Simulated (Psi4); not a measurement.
# M06-2X/6-31G(d) (spherical functions) run of C2H5Br (bromoethane)

Aim: the vertical ionisation energy of C2H5Br (bromoethane) at M06-2X/6-31G* (spherical functions), from 2 runs. 

Program for the calculation: Psi4 1.11.

1 further run of the same task is left out (set aside as unsound or not needed).

**Measured values to compare with.**

From NIST CCCBDB, for the gas: dipole moment 2.03 D.

The runs below are set against these values where they give the same quantity.

### Step 1. Starting point

C2H5Br has 8 atoms, charge 0, and is taken as a singlet. As SMILES, `CCBr`. The shape is that of a PBE0-D4/def2-TZVP optimisation.

Bond lengths: C1–C2 1.506 Å, C2–Br3 1.950 Å, C1–H4 1.095 Å, C1–H5 1.091 Å, C1–H6 1.091 Å, C2–H7 1.088 Å, C2–H8 1.088 Å. Some angles: C1–C2–Br3 111.6°, C1–C2–H7 112.5°, C1–C2–H8 112.5°, Br3–C2–H7 105.3°, Br3–C2–H8 105.3°, C2–C1–H4 109.4°, C2–C1–H5 111.3°, C2–C1–H6 111.3°, H7–C2–H8 109.2°, H4–C1–H5 108.3°.

### Step 2. The energy at M06-2X/6-31G(d) (spherical functions)

input.dat

```
memory 1600 MB

molecule molecule1 {
  C     -0.429100     0.590100    -0.328800
  C      0.243000    -0.639200     0.222500
  Br     1.994500    -0.223400     0.972400
  H     -1.406200     0.316400    -0.739300
  H      0.162900     1.040400    -1.126700
  H     -0.582800     1.339300     0.449000
  H      0.428800    -1.390300    -0.542500
  H     -0.318900    -1.090600     1.037600
  symmetry c1
}

set {
  basis                6-31G*
  puream               true
  e_convergence        1e-09
  d_convergence        1e-08
  scf_type             pk
  dft_radial_points    99
  dft_spherical_points 590
}

E, wfn = energy('m06-2x', return_wfn=True)
oeprop(wfn, 'MULLIKEN_CHARGES', 'LOWDIN_CHARGES', 'WIBERG_LOWDIN_INDICES')
```

Launch:

```bash
$ psi4 -i input.dat -o output.dat -n 1
```

output.dat:

```text
[...]
  Running in c1 symmetry.
[...]
  Nuclear repulsion =  164.590838582925386
[...]
  Multiplicity = 1
[...]
  Nalpha       = 26
  Nbeta        = 26
[...]
    Number of basis functions: 70
[...]
   @RKS iter   1: -2652.72378072693982   -1.66017e+00   1.97645e-02 DIIS/ADIIS
[...]
   @RKS iter  11: -2653.05074637046300   -3.18323e-12   5.74162e-09 DIIS
[...]
    Orbital Energies [Eh]
    ---------------------
    Doubly Occupied:
       1A   -485.272691     2A    -63.318463     3A    -57.143570
       4A    -57.141091     5A    -57.141080     6A    -10.600900
       7A    -10.546886     8A     -9.004096     9A     -6.827885
      10A     -6.817356    11A     -6.817275    12A     -2.839039
      13A     -2.835532    14A     -2.835470    15A     -2.826628
      16A     -2.826628    17A     -0.919600    18A     -0.821062
      19A     -0.703763    20A     -0.547961    21A     -0.513162
      22A     -0.470848    23A     -0.439080    24A     -0.410258
      25A     -0.332617    26A     -0.331561
[...]
  @RKS Final Energy: -2653.05074637046300
   => Energetics <=
    Nuclear Repulsion Energy =            164.5908385829253859
    One-Electron Energy =               -4015.9775580912491932
    Two-Electron Energy =                1247.4650057334451958
    DFT Exchange-Correlation Energy =     -49.1290325955846328
    Empirical Dispersion Energy =           0.0000000000000000
    VV10 Nonlocal Energy =                  0.0000000000000000
    Total Energy =                      -2653.0507463704634574
[...]
 Multipole Moments:
 ------------------------------------------------------------------------------------
     Multipole            Electronic (a.u.)      Nuclear  (a.u.)        Total (a.u.)
 ------------------------------------------------------------------------------------
 L = 1.  Multiply by 2.5417464519 to convert [e a0] to [Debye]
 Dipole X            :         12.2800074          -13.1011486           -0.8211412
 Dipole Y            :         -1.5800366            1.4606994           -0.1193372
 Dipole Z            :          6.1107102           -6.4766442           -0.3659339
 Magnitude           :                                                    0.9068748
[...]
  Mulliken Charges: (a.u.)
   Center  Symbol    Alpha    Beta     Spin     Total
       1     C     3.24414  3.24414  0.00000 -0.48829
       2     C     3.19041  3.19041  0.00000 -0.38082
       3    BR    17.55425 17.55425  0.00000 -0.10849
       4     H     0.41231  0.41231  0.00000  0.17539
       5     H     0.40543  0.40543  0.00000  0.18914
       6     H     0.40543  0.40543  0.00000  0.18914
       7     H     0.39402  0.39402  0.00000  0.21196
       8     H     0.39402  0.39402  0.00000  0.21197
   Total alpha = 26.00000, Total beta = 26.00000, Total charge =  0.00000
[...]
```

It took 22 s on 1 thread of Intel Xeon Platinum 8488C (Sapphire Rapids), shared host; peak memory 1.1 GiB.

### Step 3. The doublet cation: energy and forces at UM06-2X/6-31G(d) (spherical functions)

run.py

```python
import psi4

psi4.set_memory('1600 MB')
psi4.set_num_threads(1)
psi4.set_output_file('c2h5br.out', False)

molecule = psi4.geometry("""
1 2
C     -0.429100     0.590100    -0.328800
C      0.243000    -0.639200     0.222500
Br     1.994500    -0.223400     0.972400
H     -1.406200     0.316400    -0.739300
H      0.162900     1.040400    -1.126700
H     -0.582800     1.339300     0.449000
H      0.428800    -1.390300    -0.542500
H     -0.318900    -1.090600     1.037600
symmetry c1
no_reorient
no_com
""")

options = {'reference': 'uks', 'puream': True, 'e_convergence': 1e-09, 'd_convergence': 1e-08, 'scf_type': 'pk', 'dft_radial_points': 99, 'dft_spherical_points': 590, 'maxiter': 200}
psi4.set_options(options)

e, wfn = psi4.gradient('m06-2x/6-31G*', return_wfn=True)
psi4.oeprop(wfn, 'MULLIKEN_CHARGES', 'DIPOLE', 'QUADRUPOLE')
print('gradient / Eh bohr^-1')
print(e.np.round(6))
print(f'energy = {wfn.energy():.10f} Eh')
```

Launch:

```bash
$ python run.py
```

c2h5br.out, shortened:

```text
[...]
  Running in c1 symmetry.
[...]
  Nuclear repulsion =  164.590838582925386
[...]
  Multiplicity = 2
[...]
  Nalpha       = 26
  Nbeta        = 25
[...]
    Number of basis functions: 70
[...]
   @UKS iter   1: -2652.41941037703691   -1.35580e+00   1.86170e-02 ADIIS/DIIS
[...]
   @UKS iter  14: -2652.67049507583306   -5.91172e-12   9.78926e-09 DIIS
[...]
   @S^2 Observed:                7.547626282E-01
[...]
  @UKS Final Energy: -2652.67049507583306
   => Energetics <=
    Nuclear Repulsion Energy =            164.5908385829253859
    One-Electron Energy =               -4000.4224601042706126
    Two-Electron Energy =                1232.1293832793826368
    DFT Exchange-Correlation Energy =     -48.9682568338702211
    Empirical Dispersion Energy =           0.0000000000000000
    VV10 Nonlocal Energy =                  0.0000000000000000
    Total Energy =                      -2652.6704950758330597
[...]
  -Total Gradient:
     Atom            X                  Y                   Z
    ------   -----------------  -----------------  -----------------
       1       -0.004495496820    -0.009482386268    -0.000342010873
       2        0.017899369928    -0.008448987723     0.010083742704
       3       -0.005829874725     0.002484963338    -0.003230313073
       4       -0.000783278676     0.002955459107    -0.000932244868
       5        0.001193994901    -0.000156991538     0.002040230181
       6        0.002281413182    -0.000591440033    -0.000247373348
       7       -0.006986471255     0.007425582270     0.000409490484
       8       -0.003133252078     0.005878782088    -0.007724591339
[...]
 Multipole Moments:
 ------------------------------------------------------------------------------------
     Multipole            Electronic (a.u.)      Nuclear  (a.u.)        Total (a.u.)
[...]
  Mulliken Charges: (a.u.)
   Center  Symbol    Alpha    Beta     Spin     Total
       1     C     3.26408  3.26366  0.00041 -0.52774
       2     C     3.22587  3.25223 -0.02636 -0.47809
       3    BR    17.66293 16.69430  0.96863  0.64277
       4     H     0.36591  0.36855 -0.00264  0.26554
       5     H     0.38331  0.38187  0.00143  0.23482
       6     H     0.38331  0.38187  0.00144  0.23482
       7     H     0.35731  0.32876  0.02855  0.31394
       8     H     0.35730  0.32876  0.02854  0.31394
   Total alpha = 26.00000, Total beta = 25.00000, Total charge =  1.00000
```

The script printed:

```text
gradient / Eh bohr^-1
[[-0.004495 -0.009482 -0.000342]
 [ 0.017899 -0.008449  0.010084]
 [-0.00583   0.002485 -0.00323 ]
 [-0.000783  0.002955 -0.000932]
 [ 0.001194 -0.000157  0.00204 ]
 [ 0.002281 -0.000591 -0.000247]
 [-0.006986  0.007426  0.000409]
 [-0.003133  0.005879 -0.007725]]
energy = -2652.6704950758 Eh
```

It took 43 s on 1 thread of Intel Xeon Platinum 8488C (Sapphire Rapids), shared host; peak memory 1.1 GiB.

### Step 4. Summary of results

Level: M06-2X/6-31G* (spherical functions).

```
                                          quantity           value
                      singlet C2H5Br: total energy  -2653.05075 Eh
                     singlet C2H5Br: dipole moment          2.31 D
                       singlet C2H5Br: HOMO energy        -9.02 eV
                       singlet C2H5Br: LUMO energy         1.26 eV
                     singlet C2H5Br: HOMO–LUMO gap        10.28 eV
                      doublet cation: total energy  -2652.67050 Eh
doublet cation: HOMO energy (highest over α and β)       -16.64 eV
 doublet cation: LUMO energy (lowest over α and β)       -11.37 eV
                              doublet cation: ⟨S²⟩           0.755
          doublet cation: largest force on an atom      1.142 eV/Å
vertical ionisation energy (to the doublet cation)       10.347 eV
```

In words: Removing an electron at fixed nuclei costs 10.35 eV (998 kJ/mol). −ε(HOMO) before ionisation, 9.02 eV, is 1.32 eV below this ionisation energy. At M06-2X/6-31G*: Experiment gives 2.03 D for the dipole moment (NIST CCCBDB), so the computed value is 0.28 D (14 %) too high.
